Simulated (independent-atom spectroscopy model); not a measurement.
# GeS2F12: what X-rays and electrons would show

Aim: from the formula and density of GeS2F12, work out its core-loss edges, its attenuation of X-rays, its thin-foil X-ray spectrum and its X-ray refractive index.

The numbers are computed with independent-atom spectroscopy model (version 2): independent atoms, textbook formulas over atomic cross sections; no chemical shifts or fine structure; level and line energies, yields and scattering factors come from tables.

## 1. Composition and density

```
formula          : GeS2F12
density          : 2.84 g/cm³ (from a DFT-relaxed cell)
molar mass       : 364.73 g/mol
atoms per volume : 70.3 per nm³
```

| element | atoms (%) | mass (%) |
| --- | --- | --- |
| Ge | 6.7 | 19.9 |
| S | 13.3 | 17.6 |
| F | 80.0 | 62.5 |

## 2. Core-loss edges

Model: core-loss signal of a thin specimen = atoms x partial cross section (first Born, Dirac-Hartree-Slater continuum), each subshell from its own tabulated edge; single scattering, no white lines; K, p, d and f edges from 35 to 3200 eV, the lower partner alone where a pair is split widely.

Input values:

```json
{
  "elements": ["Ge", "S", "F"],
  "counts": [1, 2, 12],
  "density": 2.84,
  "beam_energy": 300,
  "collection_angle": 50,
  "window": 100
}
```

Units: density in g/cm³, beam_energy in keV, collection_angle in mrad, window in eV.

## 3. Mass attenuation

Model: mass attenuation by the mixture rule over the Elam, Ravel and Sieber tables (photoabsorption, coherent and incoherent scattering); narrow-beam half-value layer.

Input values:

```json
{
  "elements": ["Ge", "S", "F"],
  "counts": [1, 2, 12],
  "density": 2.84,
  "photon_energy": [1.76, 4.49, 5, 40, 100, 150, 300, 372.0, 511, 661.7]
}
```

Units: density in g/cm³, photon_energy in keV.

## 4. EDX spectrum in the electron microscope

Model: thin-foil X-ray emission: photons = atoms x relativistic binary-encounter-Bethe cross section (averaged denominator) with Coster-Kronig feeding x tabulated yield and branching; no absorption or detector response; main K, L (from Ca) and M (from Gd) lines over 0.5 percent, close pairs merged.

Input values:

```json
{
  "elements": ["Ge", "S", "F"],
  "counts": [1, 2, 12],
  "density": 2.84,
  "beam_energy": 200.0,
  "range_end": 20
}
```

Units: density in g/cm³, beam_energy in keV, range_end in keV.

## 5. X-ray refractive index

Model: refractive index n = 1 - delta + i beta from Henke atomic scattering factors, independent atoms (rough under about 100 eV); 1/e length of the intensity, critical angle sqrt(2 delta) where beta is under 0.3 delta.

Input values:

```json
{
  "elements": ["Ge", "S", "F"],
  "counts": [1, 2, 12],
  "density": 2.84,
  "photon_energy": [63.8, 91.84, 183.3, 2690.0, 5414.7, 6403.8, 6930.3, 9251.7, 11700.0, 12900.0, 17479.3]
}
```

Units: density in g/cm³, photon_energy in eV.

**Question.** What will these runs give? Wanted: strongest loss edge; strongest thin-foil line.

**Answer**, as computed:

```
                               quantity                value
                    strongest loss edge      S L23, 162.5 eV
half-value layer at 1.760 and 661.7 keV  0.00149 and 33.2 mm
               strongest thin-foil line  F Kα1+2, 0.6768 keV
                       δ, β at 17479 eV   1.83e-06, 2.36e-08
                 1/e length at 17479 eV               239 μm
                   critical angle there               0.110°
```

In words: The strongest feature of the loss spectrum is S L23 at 162.5 eV. With 13 % of the atoms, S carries 76 % of the listed signal. Absorption leads at 40.00 keV and Compton scattering from 100.0 keV on. The strongest feature of the thin-foil spectrum is F Kα1+2 at 0.6768 keV. With 80 % of the atoms, F carries 61 % of the listed signal. An edge falls between 9252 and 11700 eV, where β grows with energy instead of falling. These are estimates from free-atom data; close to edges a real sample differs.
